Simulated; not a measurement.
**C₂H₉InO: reading failed and doubtful runs**

3 inputs were typed for C₂H₉InO. Each is run as it stands; the log then has to tell whether the result can be used.

Computed with an electronic-structure code, Gaussian basis. Level: the settings change from run to run.

**1. The relaxed structure**

The geometry comes from an earlier relaxation with PBE0-D4 in a triple-zeta def2 set; it is a stationary point, not always the lowest conformer. In takes a core potential in def2 sets; no spin-orbit term is included.

SMILES `C[O+](C)[InH3-]`, 13 atoms, charge 0, spin multiplicity 1.

Atoms are counted from 1 here; the program's logs count them from 0.

Bond lengths: C1–O2 1.416 Å, C1–H5 1.089 Å, C1–H6 1.095 Å, C1–H7 1.096 Å, O2–C3 1.416 Å, O2–In4 2.389 Å, C3–H8 1.095 Å, C3–H9 1.096 Å, C3–H10 1.089 Å, In4–H11 1.731 Å, In4–H12 1.731 Å, In4–H13 1.737 Å. Angles: O2–C1–H5 107.3°, O2–C1–H6 110.0°, O2–C1–H7 110.8°, H5–C1–H6 109.6°, H5–C1–H7 109.6°, H6–C1–H7 109.5°, C1–O2–C3 112.7°, C1–O2–In4 115.6°, C3–O2–In4 115.7°, O2–C3–H8 110.0°, O2–C3–H9 110.8°, O2–C3–H10 107.3°, H8–C3–H9 109.5°, H8–C3–H10 109.6°, H9–C3–H10 109.6°, O2–In4–H11 94.8°, O2–In4–H12 94.8°, O2–In4–H13 93.9° and more.

**2. Attempt 1**

Input file in.yaml:

```yaml
crystal:
  periodic: [false, false, false]
  atoms:
    - {symbol: C, position_ang: [-0.440499, 1.268820, -0.678071]}
    - {symbol: O, position_ang: [-0.312082, 0.233069, 0.278212]}
    - {symbol: C, position_ang: [0.683062, 0.505124, 1.247451]}
    - {symbol: In, position_ang: [-0.325946, -1.990224, -0.597050]}
    - {symbol: H, position_ang: [-1.237225, 0.981617, -1.362615]}
    - {symbol: H, position_ang: [-0.704502, 2.207229, -0.180197]}
    - {symbol: H, position_ang: [0.493085, 1.400920, -1.236107]}
    - {symbol: H, position_ang: [0.440939, 1.428320, 1.783438]}
    - {symbol: H, position_ang: [1.667760, 0.602932, 0.777069]}
    - {symbol: H, position_ang: [0.693489, -0.330730, 1.945348]}
    - {symbol: H, position_ang: [-1.790531, -1.783876, -1.496492]}
    - {symbol: H, position_ang: [-0.338884, -2.757180, 0.954830]}
    - {symbol: H, position_ang: [1.191835, -1.800821, -1.420815]}
basis:
  gaussian: {orbitals: def2-mTZVP, final_grid: {core_spheres: 8, valence_spheres: 7, degree: 23}}
hamiltonian: {xc: {name: CCSD(T)}}
accuracy: high
output: {forces: true}
```

The run is started by

```
$ dft run in.yaml --threads 4 --pin off --events-out ev --progress --plain --max-ram 10444MiB
```

Log:

```text
Error: YAML parse error: error: line 19 column 19: hamiltonian.xc: no functional is named "CCSD(T)"; the names, which are not case-sensitive, are SVWN5, SPW92, PBE, PBE0, PBEsol, revPBE, revPBE0, RPBE, rPW86-PBE, HSE06, wPBEh, LC-wPBE, HISS, HF, BLYP, B3LYP, B3LYP5, BHLYP, CAM-B3LYP, r2SCAN, r2SCANh, r2SCAN0, r2SCAN50, B97, wB97, wB97X, wB97X-V, B97M-V, wB97M-V, B2PLYP, B2GP-PLYP, PBE0-DH, PBE-QIDH
  --> <input>:19:19
   |
17 | basis:
18 |   gaussian: {orbitals: def2-mTZVP, final_grid: {core_spheres: 8, valence_spheres: 7…
19 | hamiltonian: {xc: {name: CCSD(T)}}
   |                   ^ hamiltonian.xc: no functional is named "CCSD(T)"; the names, which are not case-sensitive, are SVWN5, SPW92, PBE, PBE0, PBEsol, revPBE, revPBE0, RPBE, rPW86-PBE, HSE06, wPBEh, LC-wPBE, HISS, HF, BLYP, B3LYP, B3LYP5, BHLYP, CAM-B3LYP, r2SCAN, r2SCANh, r2SCAN0, r2SCAN50, B97, wB97, wB97X, wB97X-V, B97M-V, wB97M-V, B2PLYP, B2GP-PLYP, PBE0-DH, PBE-QIDH
20 | accuracy: high
21 | output: {forces: true}
   |
```

Wall time 0.05 s (4 threads of Intel Xeon Platinum 8488C, shared host).

Diagnosis: The program refused the input. The method's name isn't one that the program takes here. To mend it, set xc to hf, put the coupled-cluster method under correlation, and drop any dispersion key.

**3. Attempt 2**

Input file in.yaml:

```yaml
crystal:
  periodic: [false, false, false]
  atoms:
    - {symbol: C, position_ang: [-0.501475, 1.196522, -0.559153]}
    - {symbol: O, position_ang: [-0.258263, 0.171351, 0.240699]}
    - {symbol: C, position_ang: [0.741289, 0.552903, 1.313800]}
    - {symbol: In, position_ang: [-0.343036, -1.898216, -0.690222]}
    - {symbol: H, position_ang: [-1.202199, 0.964050, -1.285091]}
    - {symbol: H, position_ang: [-0.702323, 2.282948, -0.312460]}
    - {symbol: H, position_ang: [0.448038, 1.535251, -1.213775]}
    - {symbol: H, position_ang: [0.313732, 1.318591, 1.904864]}
    - {symbol: H, position_ang: [1.530579, 0.591064, 0.856602]}
    - {symbol: H, position_ang: [0.801507, -0.507722, 2.017022]}
    - {symbol: H, position_ang: [-1.943097, -1.774008, -1.491532]}
    - {symbol: H, position_ang: [-0.186134, -2.659481, 1.065308]}
    - {symbol: H, position_ang: [1.032608, -1.799510, -1.340621]}
basis:
  gaussian: {orbitals: def2-mTZVP}
hamiltonian: {xc: {name: PBE0}, dispersion: d3bj}
relax: {f_tol: 0.0001, max_steps: 1}
```

Launched as before.

Log:

```text
Functional definition: PBE0
  name "PBE0"
  cite "Adamo & Barone, J. Chem. Phys. 110, 6158 (1999) doi:10.1063/1.478522"
  cite "Perdew, Burke & Ernzerhof, Phys. Rev. Lett. 77, 3865 (1996) doi:10.1103/PhysRevLett.77.3865"
  parent pbe
  parameter a = 0.25
  parameter kappa = 0.804
  parameter beta = 0.06672455060314922
  exchange = (1 - a)*pbe_x(kappa = kappa, mu = beta*pi^2/3) + a*exact_x
  correlation = pbe_c(beta = beta)
1408 factors; integrals over basis functions are off by at most 5.8e-4 eV
mean field evaluation 1: about -9428.6609 eV, gradient 4.8e1 eV
mean field evaluation 2: about -9426.7208 eV, gradient 5.7e1 eV
mean field evaluation 4: about -9433.7156 eV, gradient 3.5e0 eV
mean field evaluation 8: about -9433.8004 eV, gradient 7.5e-2 eV
mean field evaluation 16: about -9433.8004 eV, gradient 3.1e-5 eV
mean field -9433.80040080 eV, -346.6857702698 hartree, gradient 3.1e-5 eV, S^2 0.000000; 0 other end points of the search recorded, 0 dependent functions left out
the calculation of the forces begins
reference -9433.80044924 eV, -346.6857720501 hartree; 25, 25 occupied and 100, 100 virtual orbitals, 1408 factors
relax step   1: F+E_penalty+E_count = -9434.01589472 eV  Δ(F+E_penalty+E_count) = +0.000e0 eV  max|allowed force component| = 9.587e0 eV/Å  Δτ_max = 0.0000 Å  (26 SCF iters, accepted)
Error: geometry relaxation did not converge after 1 steps: max|allowed force component| = 9.59e0 eV/Å (threshold 1.0e-4). Raise `relax.max_steps` over both its present limit and 1, loosen `relax.f_tol`, or start from a geometry closer to equilibrium. Where this run's directory can be resumed (`checkpoint.write`), a resume goes on for up to `relax.max_steps` more
```

Wall time 3.6 s (4 threads of Intel Xeon Platinum 8488C, shared host).

What is wrong: The run did not converge. The relaxation is allowed too few steps for its threshold. The start was also shaken off the relaxed geometry, so there is far to go. Fix: raise relax.max_steps.

**4. Attempt 3**

Input file in.yaml:

```yaml
crystal:
  periodic: [false, false, false]
  atoms:
    - {symbol: C, position_ang: [-0.440499, 1.268820, -0.678071]}
    - {symbol: O, position_ang: [-0.312082, 0.233069, 0.278212]}
    - {symbol: C, position_ang: [0.683062, 0.505124, 1.247451]}
    - {symbol: In, position_ang: [-0.325946, -1.990224, -0.597050]}
    - {symbol: H, position_ang: [-1.237225, 0.981617, -1.362615]}
    - {symbol: H, position_ang: [-0.704502, 2.207229, -0.180197]}
    - {symbol: H, position_ang: [0.493085, 1.400920, -1.236107]}
    - {symbol: H, position_ang: [0.440939, 1.428320, 1.783438]}
    - {symbol: H, position_ang: [1.667760, 0.602932, 0.777069]}
    - {symbol: H, position_ang: [0.693489, -0.330730, 1.945348]}
    - {symbol: H, position_ang: [-1.790531, -1.783876, -1.496492]}
    - {symbol: H, position_ang: [-0.338884, -2.757180, 0.954830]}
    - {symbol: H, position_ang: [1.191835, -1.800821, -1.420815]}
basis:
  gaussian: {orbitals: def2-mTZVPP}
magnetization: {spin_polarized: true, initial_magnetization: 3}
hamiltonian: {xc: {name: PBEsol}}
accuracy: high
```

Same command.

Log:

```text
Error: a molecule whose nuclei and cores have a total charge of 50 cannot have a net charge of 0 together with 3 unpaired electrons
```

Wall time 0.05 s (4 threads of Intel Xeon Platinum 8488C, shared host).

What is wrong: The program refused the input. The number of unpaired electrons doesn't fit the electron count. To mend it, make charge and initial_magnetization agree: an even electron count takes an even number of unpaired electrons.

**5. Summary**

| attempt | level | ended | cause | time |
| --- | --- | --- | --- | --- |
| 1 | CCSD(T)/def2-mTZVP | refused | the method's name isn't one that the program takes here | 0.05 s |
| 2 | PBE0/def2-mTZVP | not converged | the relaxation is allowed too few steps for its threshold | 3.6 s |
| 3 | PBEsol/def2-mTZVPP | refused | the number of unpaired electrons doesn't fit the electron count | 0.05 s |

2 refused, 1 not converged. A refusal costs next to no computing time.
